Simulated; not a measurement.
# YbSn3 (Pm-3m): from the first guess to the electronic structure

Task: find the zero-pressure cell of YbSn3 (Pm-3m) and describe its electrons.

Computed with an electronic-structure code (DFT r²SCAN, scalar-relativistic, plane waves, PAW (the target; the first runs use scalar-relativistic PBE), unless a step's input says otherwise).

**What was measured.**

“Orientation mapping of YbSn3 single crystals based on Bragg-dip analysis using a delay-line superconducting sensor”, 2023, arxiv:2308.04812 quotes, for a bulk crystal of YbSn3: lattice constant a 4.68 Å.

The results are compared with them further down.

## Step 1: The starting structure

The structure is cubic, space group Pm-3m (No. 221). The conventional cell has a = 4.683 Å, b = 4.683 Å, c = 4.683 Å, α = 90.00°, β = 90.00°, γ = 90.00°. Yb (site symmetry m-3m) has 12 Sn at 3.31 Å as nearest neighbours. Sn (site symmetry 4/mmm) is surrounded by 4 Yb at 3.31 Å and 8 Sn at 3.31 Å.

As a file:

```
Yb Sn
1.0
     4.68300    0.00000    0.00000
     0.00000    4.68300    0.00000
     0.00000    0.00000    4.68300
Yb Sn
1 3
Direct
  0.00000 0.00000 0.00000
  0.00000 0.50000 0.50000
  0.50000 0.00000 0.50000
  0.50000 0.50000 0.00000
```

## Step 2: At the starting volume (PBE, 4×4×4 mesh)

Input file input.yaml:

```yaml
crystal:
  lattice:
    - [4.683, 0.0, 0.0]
    - [0.0, 4.683, 0.0]
    - [0.0, 0.0, 4.683]
  atoms:
    - { symbol: Yb, position: [0.0, 0.0, 0.0] }
    - { symbol: Sn, position: [0.0, 0.5, 0.5] }
    - { symbol: Sn, position: [0.5, 0.0, 0.5] }
    - { symbol: Sn, position: [0.5, 0.5, 0.0] }
basis:
  ecutwfc: 420
  ecutrho_ratio: 4
kpoints:
  mp_grid: { grid: [4, 4, 4] }
hamiltonian:
  xc: pbe
scf:
  occupations: { method: gaussian, width: 0.05 }
output:
  forces: true
  stress: true
  eigenvalues: true
```

The run is started by

```
$ dft run input.yaml --threads 4 --pin off --max-ram 10240MiB --backend cpu --events-out ev --progress --plain --runs-dir out
```

The program printed, shortened:

```text
Warning: RAYON_NUM_THREADS=4 ignored (pool sized by the plan → 4); use --threads N
[...]
Pseudopotentials: kind: paw
Pseudopotential: Yb, paw, valence charge 24, recommended cutoff 420 eV (normal), Yb.paw
Pseudopotential: Sn, paw, valence charge 14, recommended cutoff 420 eV (normal), Sn.paw
Functional definition: PBE
[...]
Crystal: 4 atoms, lattice volume = 102.700 Å³
Basis set: ecut = 420 eV, 2007 PW (Γ), exchange–correlation on 64×64×64 points (8 copies of the dense FFT grid, shifted against one another)
Bands: 40, of which v1, the nominal top of the filled ones, is band 33 counted from 1 (32 counted from 0)
Symmetry: 48 space group operations
Space group: Pm-3m (ITA 221), of the structure as read, at distance tolerance 4.7e-5 Å
k-points: 10 of 64
[...]
SCF iter   1: F=—  HF=-31869.238083 eV  |F-HF|=—  |Δ(HF+E_count)|=         —  Δρ=6.26e-3  dr2=3.76e-2  ethr=1.77e-3  ⟨swp⟩=7.4  Hψ=1704  notcnv=0
[...]
SCF iter   8: F=-31869.232247 eV  HF=-31869.232247 eV  |F-HF|=8.21e-9  |Δ(HF+E_count)|=   3.53e-8  Δρ=2.23e-6  dr2=1.22e-8  ethr=1.52e-10  ⟨swp⟩=10.0  Hψ=2008  notcnv=0
[...]
SCF converged after 8 iterations
Free energy (F): -31869.232247 eV
[...]
E sigma→0 (E₀):  -31869.227548 eV
Entropy (-TS):   -0.009397 eV (-2.349 meV/atom)
Fermi energy:    12.707782 eV
[...]
--- Forces (eV/Å), atoms counted from 1 ---
  atom   1  Yb     0.00000000     0.00000000     0.00000000
  atom   2  Sn     0.00000000     0.00000000    -0.00000000
  atom   3  Sn    -0.00000000    -0.00000000    -0.00000000
  atom   4  Sn    -0.00000000    -0.00000000     0.00000000
[...]
--- Stress (GPa, compression-positive) ---
        1.062513      -0.000000       0.000000
        0.000000       1.062513      -0.000000
        0.000000       0.000000       1.062513
  P = ⅓ Tr σ = 1.0625 GPa (10.625 kbar)
--- Band table (eV; the first three rows and the last of 10) ---
[...]
```

Wall time 0.65 s (4 threads of Intel Xeon 6975P-C (Granite Rapids), shared host); peak memory 0.48 GiB.

This gives: volume 25.675 Å³/atom, pressure 1.06 GPa, metallic.

## Step 3: Next volume: 25.857 Å³/atom (PBE, 4×4×4 mesh)

input.yaml, as its differences from that of step 2:

```diff
@@ -2,5 +2,5 @@
   lattice:
-    - [4.683, 0.0, 0.0]
-    - [0.0, 4.683, 0.0]
-    - [0.0, 0.0, 4.683]
+    - [4.6940312176, 0.0, 0.0]
+    - [0.0, 4.6940312176, 0.0]
+    - [0.0, 0.0, 4.6940312176]
   atoms:
```

The run is started by

```
$ dft run input.yaml --threads 4 --pin off --max-ram 10240MiB --backend cpu --events-out ev --progress --plain --runs-dir out
```

The program printed, shortened:

```text
Warning: RAYON_NUM_THREADS=4 ignored (pool sized by the plan → 4); use --threads N
[...]
[... 4 set-up lines as earlier in the session ...]
[...]
Crystal: 4 atoms, lattice volume = 103.428 Å³
Basis set: ecut = 420 eV, 2007 PW (Γ), exchange–correlation on 64×64×64 points (8 copies of the dense FFT grid, shifted against one another)
Bands: 40, of which v1, the nominal top of the filled ones, is band 33 counted from 1 (32 counted from 0)
[... 2 set-up lines as earlier in the session ...]
k-points: 10 of 64
[...]
SCF iter   1: F=—  HF=-31869.242806 eV  |F-HF|=—  |Δ(HF+E_count)|=         —  Δρ=6.65e-3  dr2=4.35e-2  ethr=1.77e-3  ⟨swp⟩=7.4  Hψ=1708  notcnv=0  defer=1
[...]
SCF iter   7: F=-31869.236505 eV  HF=-31869.236505 eV  |F-HF|=5.35e-8  |Δ(HF+E_count)|=   4.77e-7  Δρ=5.63e-6  dr2=5.66e-8  ethr=1.52e-10  ⟨swp⟩=6.5  Hψ=2247  notcnv=0
[...]
SCF converged after 7 iterations
Free energy (F): -31869.236505 eV
[...]
E sigma→0 (E₀):  -31869.231641 eV
Entropy (-TS):   -0.009727 eV (-2.432 meV/atom)
Fermi energy:    12.595298 eV
[...]
--- Forces (eV/Å), atoms counted from 1 ---
  atom   1  Yb    -0.00000000    -0.00000000    -0.00000000
  atom   2  Sn     0.00000000     0.00000000     0.00000000
  atom   3  Sn     0.00000000    -0.00000000     0.00000000
  atom   4  Sn     0.00000000    -0.00000000    -0.00000000
[...]
--- Stress (GPa, compression-positive) ---
        0.818839      -0.000000       0.000000
        0.000000       0.818839      -0.000000
        0.000000       0.000000       0.818839
  P = ⅓ Tr σ = 0.8188 GPa (8.188 kbar)
--- Band table (eV; the first three rows and the last of 10) ---
[...]
```

Run time: 0.69 s. Hardware: 4 threads of Intel Xeon 6975P-C (Granite Rapids), shared host; peak memory 0.49 GiB.

Result: volume 25.857 Å³/atom, pressure 0.82 GPa, metallic.

## Step 4: Volume 26.525 Å³/atom (PBE, 4×4×4 mesh)

input.yaml, as its differences from that of step 3:

```diff
@@ -2,5 +2,5 @@
   lattice:
-    - [4.6940312176, 0.0, 0.0]
-    - [0.0, 4.6940312176, 0.0]
-    - [0.0, 0.0, 4.6940312176]
+    - [4.7341156261, 0.0, 0.0]
+    - [0.0, 4.7341156261, 0.0]
+    - [0.0, 0.0, 4.7341156261]
   atoms:
```

The run is started by

```
$ dft run input.yaml --threads 4 --pin off --max-ram 10240MiB --backend cpu --events-out ev --progress --plain --runs-dir out
```

The program printed, shortened:

```text
Warning: RAYON_NUM_THREADS=4 ignored (pool sized by the plan → 4); use --threads N
[...]
[... 4 set-up lines as earlier in the session ...]
[...]
Crystal: 4 atoms, lattice volume = 106.100 Å³
Basis set: ecut = 420 eV, 2103 PW (Γ), exchange–correlation on 64×64×64 points (8 copies of the dense FFT grid, shifted against one another)
Bands: 40, of which v1, the nominal top of the filled ones, is band 33 counted from 1 (32 counted from 0)
[... 2 set-up lines as earlier in the session ...]
k-points: 10 of 64
[...]
SCF iter   1: F=—  HF=-31869.249053 eV  |F-HF|=—  |Δ(HF+E_count)|=         —  Δρ=6.62e-3  dr2=4.53e-2  ethr=1.77e-3  ⟨swp⟩=6.5  Hψ=1632  notcnv=0  defer=1
[...]
SCF iter   7: F=-31869.242388 eV  HF=-31869.242388 eV  |F-HF|=4.88e-8  |Δ(HF+E_count)|=   1.96e-7  Δρ=7.70e-6  dr2=6.52e-8  ethr=1.52e-10  ⟨swp⟩=7.3  Hψ=2186  notcnv=0
[...]
SCF converged after 7 iterations
Free energy (F): -31869.242388 eV
[...]
E sigma→0 (E₀):  -31869.238239 eV
Entropy (-TS):   -0.008297 eV (-2.074 meV/atom)
Fermi energy:    12.201981 eV
[...]
--- Forces (eV/Å), atoms counted from 1 ---
  atom   1  Yb    -0.00000000    -0.00000000    -0.00000000
  atom   2  Sn     0.00000000     0.00000000     0.00000000
  atom   3  Sn     0.00000000    -0.00000000     0.00000000
  atom   4  Sn     0.00000000    -0.00000000     0.00000000
[...]
--- Stress (GPa, compression-positive) ---
       -0.192105      -0.000000       0.000000
        0.000000      -0.192105       0.000000
        0.000000       0.000000      -0.192105
  P = ⅓ Tr σ = -0.1921 GPa (-1.921 kbar)
--- Band table (eV; the first three rows and the last of 10) ---
[...]
```

Run time: 0.64 s. Hardware: 4 threads of Intel Xeon 6975P-C (Granite Rapids), shared host; peak memory 0.49 GiB.

In short: volume 26.525 Å³/atom, pressure -0.19 GPa, a metal on this mesh.

## Step 5: First run at r²SCAN

input.yaml, as its differences from that of step 4:

```diff
@@ -11,8 +11,8 @@
 basis:
-  ecutwfc: 420
+  ecutwfc: 500
   ecutrho_ratio: 4
 kpoints:
-  mp_grid: { grid: [4, 4, 4] }
+  mp_grid: { grid: [8, 8, 8] }
 hamiltonian:
-  xc: pbe
+  xc: r2scan
 scf:
```

The run is started by

```
$ dft run input.yaml --threads 4 --pin off --max-ram 10240MiB --backend cpu --events-out ev --progress --plain --runs-dir out
```

The program printed, shortened:

```text
Warning: RAYON_NUM_THREADS=4 ignored (pool sized by the plan → 4); use --threads N
[...]
[... 1 set-up line as earlier in the session ...]
Pseudopotential: Yb, paw, valence charge 24, recommended cutoff 500 eV (meta_gga), Yb.paw
Pseudopotential: Sn, paw, valence charge 14, recommended cutoff 500 eV (meta_gga), Sn.paw
Functional definition: r2SCAN
[...]
Crystal: 4 atoms, lattice volume = 106.100 Å³
Basis set: ecut = 500 eV, 2721 PW (Γ), exchange–correlation on 144×144×144 points (64 copies of the dense FFT grid, shifted against one another)
Bands: 40, of which v1, the nominal top of the filled ones, is band 33 counted from 1 (32 counted from 0)
[... 2 set-up lines as earlier in the session ...]
k-points: 35 of 512
[...]
SCF iter   1: F=—  HF=-31923.409626 eV  |F-HF|=—  |Δ(HF+E_count)|=         —  Δρ=1.92e-2  dr2=3.41e-1  dr2_τ=5.12e-3  ethr=1.77e-3  ⟨swp⟩=7.9  Hψ=6376  notcnv=0  defer=4
[...]
SCF iter  14: F=-31923.407263 eV  HF=-31923.407263 eV  |F-HF|=7.31e-8  |Δ(HF+E_count)|=   3.32e-7  Δρ=7.52e-6  dr2=5.74e-8  dr2_τ=3.67e-9  ethr=1.52e-10  ⟨swp⟩=10.5  Hψ=8341  notcnv=0
[...]
SCF converged after 14 iterations
Free energy (F): -31923.407263 eV
[...]
E sigma→0 (E₀):  -31923.406217 eV
Entropy (-TS):   -0.002093 eV (-0.523 meV/atom)
Fermi energy:    12.124224 eV
[...]
--- Forces (eV/Å), atoms counted from 1 ---
  atom   1  Yb    -0.00000000     0.00000000     0.00000000
  atom   2  Sn     0.00000000    -0.00000000     0.00000000
  atom   3  Sn     0.00000000    -0.00000000     0.00000000
  atom   4  Sn     0.00000000    -0.00000000     0.00000000
[...]
--- Stress (GPa, compression-positive) ---
       -1.660225      -0.000000       0.000000
        0.000000      -1.660225       0.000000
        0.000000       0.000000      -1.660225
  P = ⅓ Tr σ = -1.6602 GPa (-16.602 kbar)
--- Band table (eV; the first three rows and the last of 35) ---
[...]
```

Wall time 4.3 s (4 threads of Intel Xeon 6975P-C (Granite Rapids), shared host); peak memory 0.76 GiB.

This gives: volume 26.525 Å³/atom, pressure -1.66 GPa, no gap.

## Step 6: Stepping to 26.231 Å³/atom

input.yaml, as its differences from that of step 5:

```diff
@@ -2,5 +2,5 @@
   lattice:
-    - [4.7341156261, 0.0, 0.0]
-    - [0.0, 4.7341156261, 0.0]
-    - [0.0, 0.0, 4.7341156261]
+    - [4.7165847921, 0.0, 0.0]
+    - [0.0, 4.7165847921, 0.0]
+    - [0.0, 0.0, 4.7165847921]
   atoms:
```

The run is started by

```
$ dft run input.yaml --threads 4 --pin off --max-ram 10240MiB --backend cpu --events-out ev --progress --plain --runs-dir out
```

The program printed, shortened:

```text
Warning: RAYON_NUM_THREADS=4 ignored (pool sized by the plan → 4); use --threads N
[...]
[... 4 set-up lines as earlier in the session ...]
[...]
Crystal: 4 atoms, lattice volume = 104.926 Å³
Basis set: ecut = 500 eV, 2601 PW (Γ), exchange–correlation on 144×144×144 points (64 copies of the dense FFT grid, shifted against one another)
Bands: 40, of which v1, the nominal top of the filled ones, is band 33 counted from 1 (32 counted from 0)
[... 2 set-up lines as earlier in the session ...]
k-points: 35 of 512
[...]
SCF iter   1: F=—  HF=-31923.416943 eV  |F-HF|=—  |Δ(HF+E_count)|=         —  Δρ=1.93e-2  dr2=3.40e-1  dr2_τ=5.45e-3  ethr=1.77e-3  ⟨swp⟩=7.7  Hψ=6340  notcnv=0  defer=7
[...]
SCF iter  13: F=-31923.417456 eV  HF=-31923.417456 eV  |F-HF|=1.05e-8  |Δ(HF+E_count)|=   6.66e-9  Δρ=3.93e-6  dr2=1.46e-8  dr2_τ=5.82e-10  ethr=1.52e-10  ⟨swp⟩=8.6  Hψ=7485  notcnv=0
[...]
SCF converged after 13 iterations
Free energy (F): -31923.417456 eV
[...]
E sigma→0 (E₀):  -31923.416361 eV
Entropy (-TS):   -0.002189 eV (-0.547 meV/atom)
Fermi energy:    12.297584 eV
[...]
--- Forces (eV/Å), atoms counted from 1 ---
  atom   1  Yb    -0.00000000     0.00000000    -0.00000000
  atom   2  Sn     0.00000000    -0.00000000     0.00000000
  atom   3  Sn    -0.00000000    -0.00000000     0.00000000
  atom   4  Sn     0.00000000     0.00000000    -0.00000000
[...]
--- Stress (GPa, compression-positive) ---
       -1.114384       0.000000       0.000000
       -0.000000      -1.114384       0.000000
       -0.000000       0.000000      -1.114384
  P = ⅓ Tr σ = -1.1144 GPa (-11.144 kbar)
--- Band table (eV; the first three rows and the last of 35) ---
[...]
```

It took 3.6 s on 4 threads of Intel Xeon 6975P-C (Granite Rapids), shared host; peak memory 0.77 GiB.

This gives: volume 26.231 Å³/atom, pressure -1.11 GPa, metallic.

## Step 7: Next volume: 25.683 Å³/atom

input.yaml, as its differences from that of step 6:

```diff
@@ -2,5 +2,5 @@
   lattice:
-    - [4.7165847921, 0.0, 0.0]
-    - [0.0, 4.7165847921, 0.0]
-    - [0.0, 0.0, 4.7165847921]
+    - [4.6834869711, 0.0, 0.0]
+    - [0.0, 4.6834869711, 0.0]
+    - [0.0, 0.0, 4.6834869711]
   atoms:
```

The run is started by

```
$ dft run input.yaml --threads 4 --pin off --max-ram 10240MiB --backend cpu --events-out ev --progress --plain --runs-dir out
```

The program printed, shortened:

```text
Warning: RAYON_NUM_THREADS=4 ignored (pool sized by the plan → 4); use --threads N
[...]
[... 4 set-up lines as earlier in the session ...]
[...]
Crystal: 4 atoms, lattice volume = 102.733 Å³
Basis set: ecut = 500 eV, 2553 PW (Γ), exchange–correlation on 144×144×144 points (64 copies of the dense FFT grid, shifted against one another)
Bands: 40, of which v1, the nominal top of the filled ones, is band 33 counted from 1 (32 counted from 0)
[... 2 set-up lines as earlier in the session ...]
k-points: 35 of 512
[...]
SCF iter   1: F=—  HF=-31923.419074 eV  |F-HF|=—  |Δ(HF+E_count)|=         —  Δρ=1.95e-2  dr2=3.39e-1  dr2_τ=6.22e-3  ethr=1.77e-3  ⟨swp⟩=7.7  Hψ=6295  notcnv=0  defer=5
[...]
SCF iter  14: F=-31923.425225 eV  HF=-31923.425225 eV  |F-HF|=1.37e-8  |Δ(HF+E_count)|=   1.04e-7  Δρ=3.85e-6  dr2=1.79e-8  dr2_τ=1.39e-10  ethr=1.52e-10  ⟨swp⟩=10.6  Hψ=7628  notcnv=0
[...]
SCF converged after 14 iterations
Free energy (F): -31923.425225 eV
[...]
E sigma→0 (E₀):  -31923.424123 eV
Entropy (-TS):   -0.002202 eV (-0.551 meV/atom)
Fermi energy:    12.629947 eV
[...]
--- Forces (eV/Å), atoms counted from 1 ---
  atom   1  Yb     0.00000000    -0.00000000    -0.00000000
  atom   2  Sn     0.00000000     0.00000000    -0.00000000
  atom   3  Sn     0.00000000    -0.00000000     0.00000000
  atom   4  Sn     0.00000000    -0.00000000     0.00000000
[...]
--- Stress (GPa, compression-positive) ---
        0.001833      -0.000000       0.000000
       -0.000000       0.001833       0.000000
       -0.000000       0.000000       0.001833
  P = ⅓ Tr σ = 0.0018 GPa (0.018 kbar)
--- Band table (eV; the first three rows and the last of 35) ---
[...]
```

Wall time 3.9 s (4 threads of Intel Xeon 6975P-C (Granite Rapids), shared host); peak memory 0.75 GiB.

Read off: volume 25.683 Å³/atom, pressure 0.00 GPa, no gap.

## Step 8: Pressure against volume so far

```csv
step,level,mesh,relaxed,volume (Å³/atom),pressure (GPa)
2,PBE,4×4×4,nothing,25.675,1.06
3,PBE,4×4×4,nothing,25.857,0.82
4,PBE,4×4×4,nothing,26.525,-0.19
5,r²SCAN,8×8×8,nothing,26.525,-1.66
6,r²SCAN,8×8×8,nothing,26.231,-1.11
7,r²SCAN,8×8×8,nothing,25.683,0.00
```

[end of part 1 of 2]
